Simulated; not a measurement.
# Sb: response to strain

Sb is deformed so: equal xx and yy strain of -2 %. What stress and forces result, by LAPW, PAW and all-electron datasets made for the crystal?

Program: an electronic-structure code. Level of theory: DFT PBE, scalar-relativistic. These are calculated values, not measurements.

**1. The system as given**

Symmetry: R-3m, No. 166, trigonal system. Conventional cell: a = 4.301 Å, b = 4.301 Å, c = 11.232 Å, α = 90.00°, β = 90.00°, γ = 120.00°. Sb (site symmetry 3m) has 3 Sb at 2.90 Å as nearest neighbours.

Structure file:

```cif
data_structure
_symmetry_space_group_name_H-M 'P 1'
_symmetry_Int_Tables_number 1
_cell_length_a 4.4927
_cell_length_b 4.4927
_cell_length_c 4.4927
_cell_angle_alpha 57.200
_cell_angle_beta 57.200
_cell_angle_gamma 57.200
_cell_volume 59.99
loop_
_atom_site_label
_atom_site_type_symbol
_atom_site_fract_x
_atom_site_fract_y
_atom_site_fract_z
_atom_site_occupancy
Sb1 Sb 0.23364 0.23364 0.23364 1
Sb2 Sb 0.76636 0.76636 0.76636 1
```

Atoms are numbered in the order of the input: Sb1, Sb2.

**2. The deformed structure**

Space group R-3m before, R-3m after.

**3. LAPW, all electrons**

The input, input.yaml:

```yaml
crystal:
  lattice:
    - [2.1075883254, 1.216816687, 3.744]
    - [-2.1075883254, 1.216816687, 3.744]
    - [0.0, -2.4336333739, 3.744]
  atoms:
    - { symbol: Sb, position: [0.23364, 0.23364, 0.23364] }
    - { symbol: Sb, position: [0.76636, 0.76636, 0.76636] }
kpoints:
  mp_grid: { grid: [9, 9, 9] }
  band_path:
    path:
      - [0.0, 0.0, 0.0]
      - [0.5, 0.5, 0.5]
      - [0.7629147353, 0.2370852647, 0.5]
      - [0.5, -0.2370852647, 0.2370852647]
      - [0.5, 0.0, 0.0]
      - [0.0, 0.0, 0.0]
      - [0.3685426324, -0.3685426324, 0.0]
      - [0.6314573676, 0.0, 0.3685426324]
      - [0.5, 0.0, 0.5]
    npoints: 5
scf:
  occupations: { method: fermi_dirac, width: 0.05 }
hamiltonian:
  xc: pbe
  pseudopotentials: { kind: all_electron, lapw: { basis_error: 0.0005 } }
output:
  forces: true
  stress: true
  eigenvalues: true
```

On the command line:

```
$ dft run input.yaml --threads 1 --pin off --max-ram 3072MiB --backend cpu --events-out ev --progress --plain --runs-dir out
```

Output (excerpt; [...] marks lines left out):

```text
LAPW: plane waves up to 8.244 Å⁻¹, error target 5.0e-4 eV per atom; small_component_spin mean_spin; Sb in spheres of 1.431 Å, 23 of its electrons in bands, Dirac shells []
[...]
Pseudopotentials: kind: all_electron
Pseudopotential: Sb, LAPW, valence charge 23, Koelling and Harmon's equation, gaussian nucleus
Functional definition: PBE
[...]
Crystal: 2 atoms, lattice volume = 57.610 Å³
Basis set: ecut = 258.94512208109353 eV, 549 PW (Γ), exchange–correlation at level 2
Bands: 28, of which v1, the nominal top of the filled ones, is band 23 counted from 1 (22 counted from 0)
Symmetry: 12 space group operations
Space group: R-3m (ITA 166), of the structure as read, at distance tolerance 3.9e-5 Å
k-points: 85 of 729
[...]
SCF iter   1: F=—  HF=-352736.285944 eV  |F-HF|=—  |Δ(HF+E_count)|=         —  Δρ=1.33e-2  dr2=8.71e-2  ethr=1.87e-4  ⟨swp⟩=3.0  Hψ=15733  notcnv=0
[...]
the basis was enlarged: its passes take 261.2 KiB over the memory plan, 1 of 1 planned eigensolver slots
[...]
SCF iter   9: F=-352736.285219 eV  HF=-352736.285219 eV  |F-HF|=2.50e-9  |Δ(HF+E_count)|=   8.22e-8  Δρ=5.21e-6  dr2=2.66e-8  ethr=3.07e-10  ⟨swp⟩=3.0  Hψ=7163  notcnv=0
[...]
NSCF: frozen V_eff on 41 k-points
SCF converged after 9 iterations
Free energy (F): -352736.285219 eV
[...]
E sigma→0 (E₀):  -352736.283953 eV
Entropy (-TS):   -0.002531 eV (-1.266 meV/atom)
Fermi energy:    13.652240 eV
[...]
--- Forces (eV/Å), atoms counted from 1 ---
  atom   1  Sb     0.00000000     0.00000000     0.42666638
  atom   2  Sb     0.00000000    -0.00000000    -0.42666638
[...]
--- Stress (GPa, compression-positive) ---
        6.622172       0.000000       0.000000
        0.000000       6.622172      -0.000000
        0.000000      -0.000000       4.969812
  P = ⅓ Tr σ = 6.0714 GPa (60.714 kbar)
--- Band table (eV; the first three rows and the last of 85) ---
[...]
```

Run time: 17 s. Hardware: 1 thread of Intel Xeon 6975P-C (Granite Rapids), shared host; peak memory 0.5 GiB.

In short: pressure 6.07 GPa; no gap; largest force 0.427 eV/Å.

**4. PAW with frozen cores**

The input, input.yaml:

```yaml
crystal:
  lattice:
    - [2.1075883254, 1.216816687, 3.744]
    - [-2.1075883254, 1.216816687, 3.744]
    - [0.0, -2.4336333739, 3.744]
  atoms:
    - { symbol: Sb, position: [0.23364, 0.23364, 0.23364] }
    - { symbol: Sb, position: [0.76636, 0.76636, 0.76636] }
kpoints:
  mp_grid: { grid: [9, 9, 9] }
scf:
  occupations: { method: fermi_dirac, width: 0.05 }
hamiltonian:
  xc: pbe
  pseudopotentials: { kind: paw }
output:
  forces: true
  stress: true
  eigenvalues: true
  efg: { contact_densities: true }
```

On the command line:

```
$ dft run input.yaml --threads 1 --pin off --max-ram 3072MiB --backend cpu --events-out ev --progress --plain --runs-dir out
```

Output (excerpt; [...] marks lines left out):

```text
Sb: output.efg is read without spin–orbit coupling, which moves field gradients at and beside such atoms by some per cent and up to a factor of two; PAW files take it under magnetization.noncollinear and magnetization.spin_orbit
[...]
Pseudopotentials: kind: paw
Pseudopotential: Sb, paw, valence charge 15, recommended cutoff 420 eV (normal)
Functional definition: PBE
[...]
Crystal: 2 atoms, lattice volume = 57.610 Å³
Basis set: ecut = 420 eV, 1129 PW (Γ), exchange–correlation on 60×60×60 points (8 copies of the dense FFT grid, shifted against one another)
Bands: 19, of which v1, the nominal top of the filled ones, is band 15 counted from 1 (14 counted from 0)
Symmetry: 12 space group operations
Space group: R-3m (ITA 166), of the structure as read, at distance tolerance 3.9e-5 Å
k-points: 85 of 729
[...]
  atom   1  Sb     0.00000000     0.00000000     0.42702416
  atom   2  Sb     0.00000000    -0.00000000    -0.42702416
[...]
--- Stress (GPa, compression-positive) ---
        6.617033       0.000000      -0.000000
       -0.000000       6.617033      -0.000000
        0.000000      -0.000000       4.963861
  P = ⅓ Tr σ = 6.0660 GPa (60.660 kbar)
--- PAW observables at the nuclei: V_zz in 10²¹ V/m², potentials from the cell's mean, atoms counted from 1 ---
  atom   1  Sb V_zz =    -4.259036   η = 0.0000   by run symmetry: allowed
            electrostatic potential = -8410.640541 V   contact ρ = 1350119.331010 e/Å³
  atom   2  Sb V_zz =    -4.259036   η = 0.0000   by run symmetry: allowed
            electrostatic potential = -8410.640541 V   contact ρ = 1350119.331010 e/Å³
--- Band table (eV; the first three rows and the last of 85) ---
  k-point 0: bands = ["-18.7107", "-18.7107", "-18.6070", "-18.6070", "-18.5829", "-18.4737", "-18.4737", "-18.4679", "-18.3809", "-18.3809", "-2.2778", "6.2437", "8.5029", "9.0248", "9.0248", "12.9503", "13.6102", "13.6102", "16.0197"]
[...]
```

Run time: 3 s. Hardware: 1 thread of Intel Xeon 6975P-C (Granite Rapids), shared host; peak memory 0.45 GiB.

Read from it: pressure 6.07 GPa; no gap; largest force 0.427 eV/Å; Vzz Sb1 -4.26 (η = 0.00) (10²¹ V/m²).

**5. All-electron PAW on datasets made for the crystal**

Edit input.yaml of step 4 so:

```diff
@@ -14,3 +14,3 @@
   xc: pbe
-  pseudopotentials: { kind: paw }
+  pseudopotentials: { kind: all_electron, datasets: crystal }
 output:
```

On the command line:

```
$ dft run input.yaml --threads 1 --pin off --max-ram 3072MiB --backend cpu --events-out ev --progress --plain --runs-dir out
```

Output:

```text
hamiltonian.pseudopotentials.datasets: crystal makes datasets for this crystal and solves the spheres of its atoms anew in each pass: cutoff 160.0 eV, the density's 640.0 eV; for an error of 0.50 meV an atom under PBE, 1.0 meV for the cell; an energy difference from a run of another recipe may be off by several times the error for the cell, under r2SCAN by more, where some 0.1 meV an atom stays at smaller errors; Sb in spheres of 1.376 Å, 5 of its electrons in bands, 10 on its site; only band paths and densities of states list, in semicore columns, the levels of the semicore shells that are solved separately: 4d of Sb
Sb: output.efg is read without spin–orbit coupling, which moves field gradients at and beside such atoms by some per cent and up to a factor of two; PAW files take it under magnetization.noncollinear and magnetization.spin_orbit
Engine: dft
Pseudopotentials: kind: all_electron
Pseudopotential: Sb, paw, valence charge 15, recommended cutoff 160 eV (normal), Koelling and Harmon's equation, gaussian nucleus
Functional definition: PBE
  parameter kappa = 0.804
  parameter beta = 0.06672455060314922
  exchange = pbe_x(kappa = kappa, mu = beta*pi^2/3)
  correlation = pbe_c(beta = beta)
Crystal: 2 atoms, lattice volume = 57.610 Å³
Basis set: ecut = 160 eV, 277 PW (Γ), exchange–correlation on 40×40×40 points (8 copies of the dense FFT grid, shifted against one another)
Bands: 9, of which v1, the nominal top of the filled ones, is band 5 counted from 1 (4 counted from 0)
Symmetry: 12 space group operations
Space group: R-3m (ITA 166), of the structure as read, at distance tolerance 3.9e-5 Å
k-points: 85 of 729
Non-local potential: Sb, projectors of the file, l = 0: 1, l = 1: 1
PAW form: soft (Blöchl's): semilocal exchange-correlation on the pseudo side does not see the compensation charge
PAW one-centre angular grid: Sb, 110 points (default); XC on its mesh's 1863 points in the sphere
Initial density: superposition of atomic densities (neutral atoms: chi_scale 0, normalization atom)
Initial wavefunctions: pseudopotential atomic-orbital guess
Functional: x = pbe(κ = 0.804, μ = 0.2195149727645171), c = pbe(β = 0.06672455060314922)
iter 1 solved again at ethr=1.89e-3 eV; its pass at ethr=1.00e-1 eV (dr2=1.89e-1 eV) is discarded
SCF iter   1: F=—  HF=-352736.289450 eV  |F-HF|=—  |Δ(HF+E_count)|=         —  Δρ=1.60e-2  dr2=1.16e-1  ethr=1.89e-3  ⟨swp⟩=5.5  Hψ=5887  notcnv=0
preconditioner: auto → none  [metal: Δε(μ)=0.096 eV  Ē_g=8.902 eV  σ=0.050 eV  W_gap=0.44  n_scr=8 (ndim 8)  ℏωp=15.5 eV  f_vac=0.000  D(μ)=0.30/eV (n_scr^D=0)  sad-step TF]
SCF iter   2: F=—  HF=-352736.287947 eV  |F-HF|=—  |Δ(HF+E_count)|=   1.50e-3  Δρ=9.86e-3  dr2=4.60e-2  ethr=1.16e-3  ⟨swp⟩=3.4  Hψ=1768  notcnv=0  defer=16
iter 3 solved again at ethr=6.16e-6 eV; its pass at ethr=4.60e-4 eV (dr2=6.16e-4 eV) is discarded
SCF iter   3: F=—  HF=-352736.285432 eV  |F-HF|=—  |Δ(HF+E_count)|=   2.51e-3  Δρ=1.06e-3  dr2=5.98e-4  ethr=6.16e-6  ⟨swp⟩=2.2  Hψ=3864  notcnv=0  defer=7
SCF iter   4: F=—  HF=-352736.285581 eV  |F-HF|=—  |Δ(HF+E_count)|=   1.49e-4  Δρ=3.46e-4  dr2=6.24e-5  ethr=5.98e-6  ⟨swp⟩=2.1  Hψ=1233  notcnv=0  defer=3
SCF iter   5: F=—  HF=-352736.285619 eV  |F-HF|=—  |Δ(HF+E_count)|=   3.77e-5  Δρ=2.30e-4  dr2=5.18e-5  ethr=6.24e-7  ⟨swp⟩=3.0  Hψ=1666  notcnv=0  defer=1
SCF iter   6: F=—  HF=-352736.285597 eV  |F-HF|=—  |Δ(HF+E_count)|=   2.21e-5  Δρ=1.53e-5  dr2=1.70e-7  ethr=5.18e-7  ⟨swp⟩=2.4  Hψ=1264  notcnv=0  defer=1
SCF iter   7: F=-352736.285597 eV  HF=-352736.285597 eV  |F-HF|=2.85e-9  |Δ(HF+E_count)|=   1.59e-7  Δρ=2.95e-6  dr2=3.81e-9  ethr=1.70e-9  ⟨swp⟩=3.2  Hψ=1648  notcnv=0  defer=1
SCF 1 converged in 7 iterations: F = -352736.285596 eV  dr2 = 3.81e-9
  Residual-converged pass: ⟨swp⟩=3.4  Hψ=1602  notcnv=0  max |occ|·‖R‖ = 5.2e-6 eV (tolerance 5.3e-6 eV)  dr2=3.67e-9  dr2_onsite=3.75e-9  max |Δocc| = 3.1e-10
SCF converged after 7 iterations
Free energy (F): -352736.285596 eV
Harris-Foulkes:  -352736.285596 eV  (|F-HF|=2.85e-9)
Internal energy: -352736.283065 eV  (E = F + TS)
E sigma→0 (E₀):  -352736.284331 eV
Entropy (-TS):   -0.002531 eV (-1.265 meV/atom)
Past the cutoff: the bands carry plane waves up to 1.75 times it, of which those up to 1.5 times it add -0.000077 eV an atom, each by itself; the spheres take 0.000109 eV an atom off the energy for waves past 1.75 times it
By the cutoff:   a pressure is off by up to 0.005 GPa (1.2 times the spheres' own share and the shells' term, over an atom's volume, and 0.004 GPa: a bound that held against runs at twice the plane waves)
Past the cutoffs: a stress includes 0.0035 GPa for waves and charges beyond them, in addition to the slope of what the spheres take
In the spheres:  the bands' charges fall short by 8.7e-7 e at most (sound up to 1e-3), those of shells solved beside the bands by 6.4e-7 e (sound up to 5e-4)
Fermi energy:    13.652255 eV
--- Per-component energies (eV) ---
  The terms above E_closure are by the made datasets' own strengths, without shells solved beside the bands.
--- Forces (eV/Å), atoms counted from 1 ---
  atom   1  Sb     0.00000000     0.00000000     0.42670123
  atom   2  Sb     0.00000000    -0.00000000    -0.42670123
  max |Σ_I F_I| component: 5.78e-19 eV/Å
--- Stress (GPa, compression-positive) ---
        6.622413      -0.000000       0.000000
        0.000000       6.622413      -0.000000
        0.000000      -0.000000       4.969673
  P = ⅓ Tr σ = 6.0715 GPa (60.715 kbar)
  It holds what live shells' own plane waves past their cutoff add
--- PAW observables at the nuclei: V_zz in 10²¹ V/m², potentials from the cell's mean, atoms counted from 1 ---
  atom   1  Sb V_zz =    -4.277290   η = 0.0000   by run symmetry: allowed
            electrostatic potential = -8410.582997 V   contact ρ = 1350004.374029 e/Å³
  atom   2  Sb V_zz =    -4.277290   η = 0.0000   by run symmetry: allowed
            electrostatic potential = -8410.582997 V   contact ρ = 1350004.374029 e/Å³
--- Band table (eV; the first three rows and the last of 85) ---
  k-point 0: bands = ["0.4885", "9.0101", "11.2662", "11.7887", "11.7887", "15.7147", "16.3740", "16.3740", "18.7866"]
  k-point 1: bands = ["0.6331", "8.3397", "11.3378", "11.7446", "11.9994", "15.6956", "15.9968", "16.0385", "18.1978"]
  k-point 2: bands = ["1.0638", "6.9719", "11.3568", "11.6545", "12.4127", "15.1172", "15.1939", "15.2744", "18.3343"]
  k-point 84: bands = ["2.1799", "4.4527", "10.7501", "11.8183", "12.9352", "14.3709", "14.7158", "16.2666", "20.0376"]
  guard bands above this table: 0 of the run's 9 bands, where the rule asks 2: the bands that hold charge and the lowest empty level above them stay in the table. A level can be missing at the table's top as with no guard band: raise scf.n_extra_bands
```

Wall time 3.5 s (1 thread of Intel Xeon 6975P-C (Granite Rapids), shared host); peak memory 0.44 GiB.

Result: pressure 6.07 GPa; no gap; largest force 0.427 eV/Å; Vzz Sb1 -4.28 (η = 0.00) (10²¹ V/m²).

**6. Side by side**

Stress (GPa, compression positive):

| method | xx | yy | zz | yz | xz | xy |
| --- | --- | --- | --- | --- | --- | --- |
| LAPW | 6.62 | 6.62 | 4.97 | 0.00 | 0.00 | 0.00 |
| PAW | 6.62 | 6.62 | 4.96 | 0.00 | 0.00 | 0.00 |
| crystal datasets | 6.62 | 6.62 | 4.97 | 0.00 | 0.00 | 0.00 |

Forces (eV/Å):

| atom | LAPW x | LAPW y | LAPW z | PAW x | PAW y | PAW z | crystal datasets x | crystal datasets y | crystal datasets z |
| --- | --- | --- | --- | --- | --- | --- | --- | --- | --- |
| Sb1 | 0.000 | 0.000 | 0.427 | 0.000 | 0.000 | 0.427 | 0.000 | 0.000 | 0.427 |
| Sb2 | 0.000 | 0.000 | -0.427 | 0.000 | 0.000 | -0.427 | 0.000 | 0.000 | -0.427 |

```
          method  pressure (GPa)  largest force (eV/Å)  Vzz Sb1 (10²¹ V/m²)  SCF cycles, all passes
            LAPW            6.07                 0.427                    –                       9
             PAW            6.07                 0.427                -4.26                       6
crystal datasets            6.07                 0.427                -4.28                       7
```

**7. Outcome**

| quantity | value |
| --- | --- |
| pressure | LAPW 6.07, PAW 6.07, crystal datasets 6.07 GPa |
| largest shear or deviatoric stress (LAPW) | 1.10 GPa |

The largest part of the stress beyond the pressure is 1.10 GPa in size, in the zz component; the atoms are carried along and not relaxed. No run of the undeformed cell stands beside it, so the pressure holds what the given cell had before the change. PAW: stress within 0.01 GPa of LAPW, forces within 1 meV/Å. Crystal datasets: stress within 0.01 GPa of LAPW, forces within 1 meV/Å. Spin-orbit coupling is left out, though the cell holds Sb; in elements this heavy it can shift bands and gaps by tenths of an eV.
